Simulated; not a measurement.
# BaTiO3: stress in a strained cell, part 2 of 2

Aim: deform BaTiO3 (zz strain of -1 %) and compute stress, forces and field gradients with LAPW, PAW and all-electron datasets made for the crystal.

DFT PBEsol; a database cell (COD). «Crystal datasets» are all-electron PAW datasets made for this crystal. The steps go on from the part before.

**5. Datasets made for this crystal**

Input file input.yaml:

```yaml
crystal:
  lattice:
    - [3.9998, 0.0, 0.0]
    - [0.0, 3.9998, 0.0]
    - [0.0, 0.0, 3.97782]
  atoms:
    - { symbol: Ba, position: [0.0, 0.0, 0.0] }
    - { symbol: Ti, position: [0.5, 0.5, 0.482] }
    - { symbol: O, position: [0.5, 0.5, 0.016] }
    - { symbol: O, position: [0.5, 0.0, 0.515] }
    - { symbol: O, position: [0.0, 0.5, 0.515] }
kpoints:
  mp_grid: { grid: [7, 7, 7] }
scf:
  occupations: { method: fermi_dirac, width: 0.08 }
hamiltonian:
  xc: pbesol
  pseudopotentials: { kind: all_electron, datasets: crystal }
output:
  forces: true
  stress: true
  eigenvalues: true
  efg: { contact_densities: true }
```

On the command line:

```bash
$ dft run input.yaml --threads 2 --pin off --max-ram 8192MiB --backend cpu --events-out ev --progress --plain --runs-dir out
```

Output:

```text
hamiltonian.pseudopotentials.datasets: crystal makes datasets for this crystal and solves the spheres of its atoms anew in each pass: cutoff 600.0 eV, the density's 2400.0 eV; for an error of 0.50 meV an atom under PBE, 2.5 meV for the cell; an energy difference from a run of another recipe may be off by several times the error for the cell, under r2SCAN by more, where some 0.1 meV an atom stays at smaller errors; O in spheres of 0.857 Å, 6 of its electrons in bands; Ti in spheres of 0.990 Å, 12 of its electrons in bands; Ba in spheres of 1.376 Å, 10 of its electrons in bands
Ba: output.efg is read without spin–orbit coupling, which moves field gradients at and beside such atoms by some per cent and up to a factor of two; PAW files take it under magnetization.noncollinear and magnetization.spin_orbit
Engine: dft
Pseudopotentials: kind: all_electron
Pseudopotential: Ba, paw, valence charge 10, recommended cutoff 600 eV (normal), Koelling and Harmon's equation, gaussian nucleus
Pseudopotential: Ti, paw, valence charge 12, recommended cutoff 600 eV (normal), Koelling and Harmon's equation, gaussian nucleus
Pseudopotential: O, paw, valence charge 6, recommended cutoff 600 eV (normal), Koelling and Harmon's equation, gaussian nucleus
Functional definition: PBEsol
  exchange = pbesol_x
  correlation = pbesol_c
Crystal: 5 atoms, lattice volume = 63.639 Å³
Basis set: ecut = 600 eV, 2103 PW (Γ), exchange–correlation on 64×64×64 points (8 copies of the dense FFT grid, shifted against one another)
Bands: 25, of which v1, the nominal top of the filled ones, is band 20 counted from 1 (19 counted from 0)
Symmetry: 8 space group operations
Space group: P4mm (ITA 99), of the structure as read, at distance tolerance 4.0e-5 Å
k-points: 40 of 343 (time reversal used)
Non-local potential: Ba, projectors of the file, l = 0: 2, l = 1: 2, l = 2: 2, l = 3: 2
Non-local potential: Ti, projectors of the file, l = 0: 2, l = 1: 2, l = 2: 2
Non-local potential: O, projectors of the file, l = 0: 1, l = 1: 2
PAW form: soft (Blöchl's): semilocal exchange-correlation on the pseudo side does not see the compensation charge
PAW one-centre angular grid: Ba, 194 points (default); XC on its mesh's 1851 points in the sphere
PAW one-centre angular grid: Ti, 590 points (default); XC on its mesh's 1841 points in the sphere
PAW one-centre angular grid: O, 110 points (default); XC on its mesh's 1893 points in the sphere
Initial density: superposition of atomic densities (neutral atoms: chi_scale 0, normalization atom)
Initial wavefunctions: pseudopotential atomic-orbital guess
Functional: x = pbesol(κ = 0.804, μ = 0.12345679012345678), c = pbesol(β = 0.046)
iter 1 solved again at ethr=6.02e-2 eV; its pass at ethr=1.00e-1 eV (dr2=2.41e1 eV) is discarded
SCF iter   1: F=—  HF=-250632.439769 eV  |F-HF|=—  |Δ(HF+E_count)|=         —  Δρ=1.89e-1  dr2=2.40e1  ethr=6.02e-2  ⟨swp⟩=2.5  Hψ=5085  notcnv=0
preconditioner: auto → Resta (q_TF=auto, 2.525 Å⁻¹)  ε∞=3.6  [insulator: Δε(μ)=5.929 eV  Ē_g=17.937 eV  σ=0.080 eV  W_gap=1.00  n_scr=18 (ndim 8)  ℏωp=28.7 eV  f_vac=0.000  D(μ)=0.00/eV (n_scr^D=0)  ε∞_Penn≈3.6]
SCF iter   2: F=—  HF=-250627.422804 eV  |F-HF|=—  |Δ(HF+E_count)|=    5.02e0  Δρ=1.01e-1  dr2=4.29e0  ethr=6.01e-2  ⟨swp⟩=4.6  Hψ=2737  notcnv=2  defer=4
SCF iter   3: F=—  HF=-250626.864911 eV  |F-HF|=—  |Δ(HF+E_count)|=   5.58e-1  Δρ=2.97e-2  dr2=5.37e-1  ethr=1.07e-2  ⟨swp⟩=3.4  Hψ=2376  notcnv=0  defer=8
SCF iter   4: F=—  HF=-250626.877465 eV  |F-HF|=—  |Δ(HF+E_count)|=   1.26e-2  Δρ=3.17e-2  dr2=7.31e-1  ethr=1.34e-3  ⟨swp⟩=4.6  Hψ=2747  notcnv=0  defer=6
SCF iter   5: F=—  HF=-250626.787501 eV  |F-HF|=—  |Δ(HF+E_count)|=   9.00e-2  Δρ=1.42e-2  dr2=1.61e-1  ethr=1.34e-3  ⟨swp⟩=3.0  Hψ=2096  notcnv=0  defer=5
iter 6 solved again at ethr=1.37e-5 eV; its pass at ethr=4.03e-4 eV (dr2=5.49e-3 eV) is discarded
SCF iter   6: F=—  HF=-250626.762626 eV  |F-HF|=—  |Δ(HF+E_count)|=   2.49e-2  Δρ=3.08e-3  dr2=5.35e-3  ethr=1.37e-5  ⟨swp⟩=3.9  Hψ=4672  notcnv=0  defer=2
SCF iter   7: F=—  HF=-250626.762650 eV  |F-HF|=—  |Δ(HF+E_count)|=   2.36e-5  Δρ=2.84e-3  dr2=4.70e-3  ethr=1.34e-5  ⟨swp⟩=3.7  Hψ=2321  notcnv=0
SCF iter   8: F=—  HF=-250626.761798 eV  |F-HF|=—  |Δ(HF+E_count)|=   8.52e-4  Δρ=7.60e-4  dr2=3.59e-4  ethr=1.17e-5  ⟨swp⟩=3.0  Hψ=1920  notcnv=0
SCF iter   9: F=—  HF=-250626.761773 eV  |F-HF|=—  |Δ(HF+E_count)|=   2.44e-5  Δρ=1.70e-4  dr2=2.26e-5  ethr=8.98e-7  ⟨swp⟩=3.7  Hψ=2455  notcnv=0
SCF iter  10: F=—  HF=-250626.761769 eV  |F-HF|=—  |Δ(HF+E_count)|=   4.86e-6  Δρ=6.74e-5  dr2=3.93e-6  ethr=5.66e-8  ⟨swp⟩=4.0  Hψ=2157  notcnv=0
SCF iter  11: F=—  HF=-250626.761768 eV  |F-HF|=—  |Δ(HF+E_count)|=   2.20e-7  Δρ=3.50e-5  dr2=1.08e-6  ethr=9.81e-9  ⟨swp⟩=2.7  Hψ=1855  notcnv=0
SCF iter  12: F=-250626.761768 eV  HF=-250626.761768 eV  |F-HF|=2.60e-8  |Δ(HF+E_count)|=   1.50e-7  Δρ=6.24e-6  dr2=3.01e-8  ethr=2.71e-9  ⟨swp⟩=2.6  Hψ=1846  notcnv=0
SCF 1 converged in 12 iterations: F = -250626.761767 eV  dr2 = 3.01e-8
  Residual-converged pass: ⟨swp⟩=5.0  Hψ=3784  notcnv=0  max |occ|·‖R‖ = 5.8e-6 eV (tolerance 6.7e-6 eV)  dr2=2.95e-8  dr2_onsite=6.87e-9  max |Δocc| = 5.2e-9
SCF converged after 12 iterations
Free energy (F): -250626.761767 eV
Harris-Foulkes:  -250626.761767 eV  (|F-HF|=2.60e-8)
Internal energy: -250626.761766 eV  (E = F + TS)
E sigma→0 (E₀):  -250626.761766 eV
Entropy (-TS):   -0.000001 eV (-0.000 meV/atom)
Past the cutoff: the bands carry plane waves up to 1.75 times it, of which those up to 1.5 times it add -0.000073 eV an atom, each by itself; the spheres take 0.000050 eV an atom off the energy for waves past 1.75 times it
By the cutoff:   a pressure is off by up to 0.005 GPa (1.2 times the spheres' own share and the shells' term, over an atom's volume, and 0.004 GPa: a bound that held against runs at twice the plane waves)
Past the cutoffs: a stress includes 0.0009 GPa for waves and charges beyond them, in addition to the slope of what the spheres take
In the spheres:  the bands' charges fall short by 1.2e-6 e at most (sound up to 1e-3)
Fermi energy:    13.226558 eV
--- Per-component energies (eV) ---
  The terms above E_closure are by the made datasets' own strengths, without shells solved beside the bands.
--- Forces (eV/Å), atoms counted from 1 ---
  atom   1  Ba    -0.00000000     0.00000000    -0.09571064
  atom   2  Ti    -0.00000000     0.00000000     0.15833534
  atom   3  O      0.00000000     0.00000000     0.23235899
  atom   4  O      0.00000000     0.00000000    -0.14751195
  atom   5  O      0.00000000     0.00000000    -0.14751195
  max |Σ_I F_I| component: 4.02e-5 eV/Å
--- Stress (GPa, compression-positive) ---
       -3.071922       0.000000      -0.000000
        0.000000      -3.071922       0.000000
        0.000000       0.000000       0.499967
  P = ⅓ Tr σ = -1.8813 GPa (-18.813 kbar)
--- PAW observables at the nuclei: V_zz in 10²¹ V/m², potentials from the cell's mean, atoms counted from 1 ---
  atom   1  Ba V_zz =    -0.591078   η = 0.0000   by run symmetry: allowed
            electrostatic potential = -9625.771778 V   contact ρ = 2062250.900426 e/Å³
  atom   2  Ti V_zz =    -1.045622   η = 0.0000   by run symmetry: allowed
            electrostatic potential = -2528.579027 V   contact ρ = 56691.845399 e/Å³
  atom   3  O  V_zz =    +1.093218   η = 0.0000   by run symmetry: allowed
            electrostatic potential = -626.744030 V   contact ρ = 2144.621966 e/Å³
  atom   4  O  V_zz =    +2.584587   η = 0.1575   by run symmetry: allowed
            electrostatic potential = -626.879784 V   contact ρ = 2144.323888 e/Å³
  atom   5  O  V_zz =    +2.584587   η = 0.1575   by run symmetry: allowed
            electrostatic potential = -626.879784 V   contact ρ = 2144.323888 e/Å³
--- Band table (eV; the first three rows and the last of 40) ---
  k-point 0: bands = ["-43.9048", "-20.3020", "-20.2456", "-20.2456", "-12.3464", "-4.5594", "-3.9134", "-3.7971", "2.4424", "2.4424", "2.4829", "9.9554", "9.9554", "9.9707", "10.9265", "10.9265", "11.1028", "11.9815", "11.9944", "11.9944", "14.0828", "14.4008"]
  k-point 1: bands = ["-43.9046", "-20.3134", "-20.2452", "-20.2452", "-12.3220", "-4.5461", "-3.9211", "-3.7902", "2.4756", "2.4756", "2.5660", "9.5959", "9.8937", "9.8937", "10.7090", "10.7090", "10.9263", "11.5601", "11.9123", "11.9123", "14.1093", "14.7459"]
  k-point 2: bands = ["-43.9041", "-20.3387", "-20.2442", "-20.2442", "-12.2660", "-4.6102", "-3.8291", "-3.7747", "2.5526", "2.5526", "2.7505", "8.7923", "9.6963", "9.6963", "10.3782", "10.3782", "10.5760", "10.8591", "11.7403", "11.7403", "14.1706", "15.4371"]
  k-point 39: bands = ["-43.9017", "-20.3526", "-20.2915", "-20.2914", "-12.0734", "-3.7836", "-3.6337", "-3.5901", "1.7616", "1.7677", "1.8844", "7.8459", "8.4709", "8.5957", "9.6550", "9.8196", "9.9358", "12.0493", "12.0668", "12.1708", "16.4336", "16.4908"]
```

It took 18 s on 2 threads of Intel Xeon 6975P-C (Granite Rapids), shared host; peak memory 1.1 GiB.

This run gives: pressure -1.88 GPa; gap on the k mesh 1.91 eV (an odd mesh misses the zone boundary); largest force 0.232 eV/Å; Vzz Ba1 -0.59 (η = 0.00), Ti2 -1.05 (η = 0.00), O3 1.09 (η = 0.00), O4 2.58 (η = 0.16) (10²¹ V/m²).

**6. Stress and forces compared**

Stress (GPa, compression positive):

```
          method     xx     yy    zz    yz    xz    xy
            LAPW  -3.07  -3.07  0.50  0.00  0.00  0.00
             PAW  -3.08  -3.08  0.51  0.00  0.00  0.00
crystal datasets  -3.07  -3.07  0.50  0.00  0.00  0.00
```

Forces (eV/Å):

```
atom  LAPW x  LAPW y  LAPW z  PAW x  PAW y   PAW z  crystal datasets x  crystal datasets y  crystal datasets z
 Ba1   0.000   0.000  -0.096  0.000  0.000  -0.096               0.000               0.000              -0.096
 Ti2   0.000   0.000   0.158  0.000  0.000   0.165               0.000               0.000               0.158
  O3   0.000   0.000   0.233  0.000  0.000   0.227               0.000               0.000               0.232
  O4   0.000   0.000  -0.148  0.000  0.000  -0.148               0.000               0.000              -0.148
  O5   0.000   0.000  -0.148  0.000  0.000  -0.148               0.000               0.000              -0.148
```

| method | pressure (GPa) | gap on the k mesh (eV) | largest force (eV/Å) | Vzz Ba1 (10²¹ V/m²) | Vzz Ti2 (10²¹ V/m²) | Vzz O3 (10²¹ V/m²) | SCF cycles, all passes |
| --- | --- | --- | --- | --- | --- | --- | --- |
| LAPW | -1.88 | 1.91 | 0.233 | – | – | – | 11 |
| PAW | -1.89 | 1.92 | 0.227 | -0.59 | -1.00 | 1.16 | 6 |
| crystal datasets | -1.88 | 1.91 | 0.232 | -0.59 | -1.05 | 1.09 | 12 |

**7. Summary of results**

The summary covers parts 1 to 2.

| quantity | value |
| --- | --- |
| pressure | LAPW -1.88, PAW -1.89, crystal datasets -1.88 GPa |
| largest shear or deviatoric stress (LAPW) | 2.38 GPa |

The largest part of the stress beyond the pressure is 2.38 GPa in size, in the zz component; the atoms are carried along and not relaxed. No run of the undeformed cell stands beside it, so the pressure holds what the given cell had before the change. PAW: stress within 0.01 GPa of LAPW, forces within 8 meV/Å. Crystal datasets: stress within 0.01 GPa of LAPW, forces within 1 meV/Å. Spin-orbit coupling is left out, though the cell holds Ba; in elements this heavy it can shift bands and gaps by tenths of an eV.
